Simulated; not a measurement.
Debugging cell relaxations under several functionals of AgSbSeS, space group P4/mmm (the Python package of the program (0.2.0)).

The script, `agsbses_lattice.py`:
```python
# -*- coding: utf-8 -*-
"""How the lattice of AgSbSeS depends on the functional."""

import dft
import numpy as np

def edges_and_angles(cell):
    cell = np.asarray(cell)
    a, b, c = np.linalg.norm(cell, axis=1)
    cosines = cell[1] @ cell[2] / (b * c), cell[0] @ cell[2] / (a * c), cell[0] @ cell[1] / (a * b)
    return (a, b, c, *np.degrees(np.arccos(cosines)))

lattice = dft.Lattice.of(
    [3.95337, 0.0, 0.0],
    [0.0, 3.95337, 0.0],
    [0.0, 0.0, 5.78191],
)
sites = [
    ("Ag", [0.0, 0.0, 0.0]),
    ("Sb", [0.5, 0.5, 0.5]),
    ("Se", [0.5, 0.5, 0.0]),
    ("S", [0.0, 0.0, 0.5]),
]
cell = dft.Crystal(lattice=lattice)
for symbol, position in sites:
    cell = cell.atom(symbol, position)

base = (
    cell.calculation()
    .kpoints(6, 6, 4)  # the mesh must be finer for metals
    .occupations("Fixed")
    .initial_density(normalization="atom")
    .scf(tolerance=1e-07, max_iterations=150)
    .relax(cell=True, force_tolerance=0.01, density_extrapolation="second_order")  # relax until the tolerances are met
)

levels = [("lda", "none"), ("r2scan", "rvv10"), ("r2scan", "d4")]
print("level            a       b       c    alpha   beta  gamma  V/atom  steps")
for name, dispersion in levels:
    seen = []
    run = base.functional(name, dispersion=dispersion).session().plan()
    out = run.execute(on_event=lambda e: seen.append(e) if e["event"] == "relax_step" else None)
    cell = out.lattice.cell_ang
    label = name if dispersion == "none" else f"{name}+{dispersion}"
    print("{:13s} {:7.4f} {:7.4f} {:7.4f} {:6.2f} {:6.2f} {:6.2f}".format(label, *edges_and_angles(cell)), f"{abs(np.linalg.det(cell)) / len(out.lattice.sites):7.3f} {len(seen):5d}")
```

```console
$ python agsbses_lattice.py
level            a       b       c    alpha   beta  gamma  V/atom  steps
DeckWarning: basis.ecutwfc = 420 eV, auto-derived from the records' recommended cutoffs: set by Ag (normal level)
DeckWarning: relax.cell: scf.convergence.dr2_threshold = 1e-7 eV (the SCF's general default) is looser than the 4e-10 eV advised for a relaxation that steers and ends on the stress (1e-10 eV for each atom of the cell: 4). What an SCF threshold leaves in a [...]
RunWarning: iter 2: σ=0 fill of 28 bands saw a band overlap (occupied 9.9765 eV > unoccupied 9.7814 eV) — on an unconverged iterate often a transient of an unconverged empty band; one that stands at the close is told there (band_overlap_at_count); if the run [...]
RunWarning: the bands overlap at the fill by count (28 filled at each k-point of a channel): the highest filled level, 11.528792 eV at k-index 8, stands 0.5896 eV over the lowest empty one, 10.939201 eV at k-index 10, so that a fill of the lowest levels lies [...]
lda            3.8535  3.8535  5.6092  90.00  90.00  90.00  20.823     6
DeckWarning: basis.ecutwfc = 500 eV, auto-derived from the records' recommended cutoffs: set by Ag (their level for a meta-GGA)
r2scan+rvv10   3.9235  3.9235  5.6682  90.00  90.00  90.00  21.814     6
r2scan+d4      3.9247  3.9247  5.6702  90.00  90.00  90.00  21.835     6
```
(Warnings from the package without file and line, shortened, repeats left out.)

No error stopped it. What is wrong with the input all the same?

The fault: fixed occupations, though the bands overlap at this level of theory. The correction:

`agsbses_lattice.py`:
```python
# -*- coding: utf-8 -*-
"""How the lattice of AgSbSeS depends on the functional."""

import dft
import numpy as np

def edges_and_angles(cell):
    cell = np.asarray(cell)
    a, b, c = np.linalg.norm(cell, axis=1)
    cosines = cell[1] @ cell[2] / (b * c), cell[0] @ cell[2] / (a * c), cell[0] @ cell[1] / (a * b)
    return (a, b, c, *np.degrees(np.arccos(cosines)))

lattice = dft.Lattice.of(
    [3.95337, 0.0, 0.0],
    [0.0, 3.95337, 0.0],
    [0.0, 0.0, 5.78191],
)
sites = [
    ("Ag", [0.0, 0.0, 0.0]),
    ("Sb", [0.5, 0.5, 0.5]),
    ("Se", [0.5, 0.5, 0.0]),
    ("S", [0.0, 0.0, 0.5]),
]
cell = dft.Crystal(lattice=lattice)
for symbol, position in sites:
    cell = cell.atom(symbol, position)

base = (
    cell.calculation()
    .kpoints(6, 6, 4)  # the mesh must be finer for metals
    .occupations("fermi_dirac", width=0.05)
    .initial_density(normalization="atom")
    .scf(tolerance=1e-07, max_iterations=150)
    .relax(cell=True, force_tolerance=0.01, density_extrapolation="second_order")  # relax until the tolerances are met
)

levels = [("lda", "none"), ("r2scan", "rvv10"), ("r2scan", "d4")]
print("level            a       b       c    alpha   beta  gamma  V/atom  steps")
for name, dispersion in levels:
    seen = []
    run = base.functional(name, dispersion=dispersion).session().plan()
    out = run.execute(on_event=lambda e: seen.append(e) if e["event"] == "relax_step" else None)
    cell = out.lattice.cell_ang
    label = name if dispersion == "none" else f"{name}+{dispersion}"
    print("{:13s} {:7.4f} {:7.4f} {:7.4f} {:6.2f} {:6.2f} {:6.2f}".format(label, *edges_and_angles(cell)), f"{abs(np.linalg.det(cell)) / len(out.lattice.sites):7.3f} {len(seen):5d}")
```

The mended script runs so:

```console
$ python agsbses_lattice.py
level            a       b       c    alpha   beta  gamma  V/atom  steps
DeckWarning: basis.ecutwfc = 420 eV, auto-derived from the records' recommended cutoffs: set by Ag (normal level)
DeckWarning: relax.cell: scf.convergence.dr2_threshold = 1e-7 eV (the SCF's general default) is looser than the 4e-10 eV advised for a relaxation that steers and ends on the stress (1e-10 eV for each [...]
lda            3.8280  3.8280  5.6894  90.00  90.00  90.00  20.842     6
DeckWarning: basis.ecutwfc = 500 eV, auto-derived from the records' recommended cutoffs: set by Ag (their level for a meta-GGA)
r2scan+rvv10   3.8929  3.8929  5.7703  90.00  90.00  90.00  21.861     6
r2scan+d4      3.8937  3.8937  5.7741  90.00  90.00  90.00  21.885     6
```
(Warnings from the package without file and line, shortened.)

What to keep in mind:
- The settings weren't tested for convergence.
- Forces vanish by symmetry, so the ions can't move, and the end may be a saddle.
- Dispersion corrections can be off by several per cent in the lattices of metals, and by several GPa in the pressure at a fixed cell.
- For a metal this k-point mesh is coarse: on a finer one energies can move by several to tens of meV an atom and pressures by half a GPa or more, differences at one mesh by less.
- The structure comes from a database of computed cells and needn't be a stable or known phase.
- Hardware and time: 3.4 min on 1 thread of Arm Neoverse V1, on a shared host, peak memory 0.86 GiB.

(A comment or docstring line of the script was reworded after the run, the code is as it ran.)
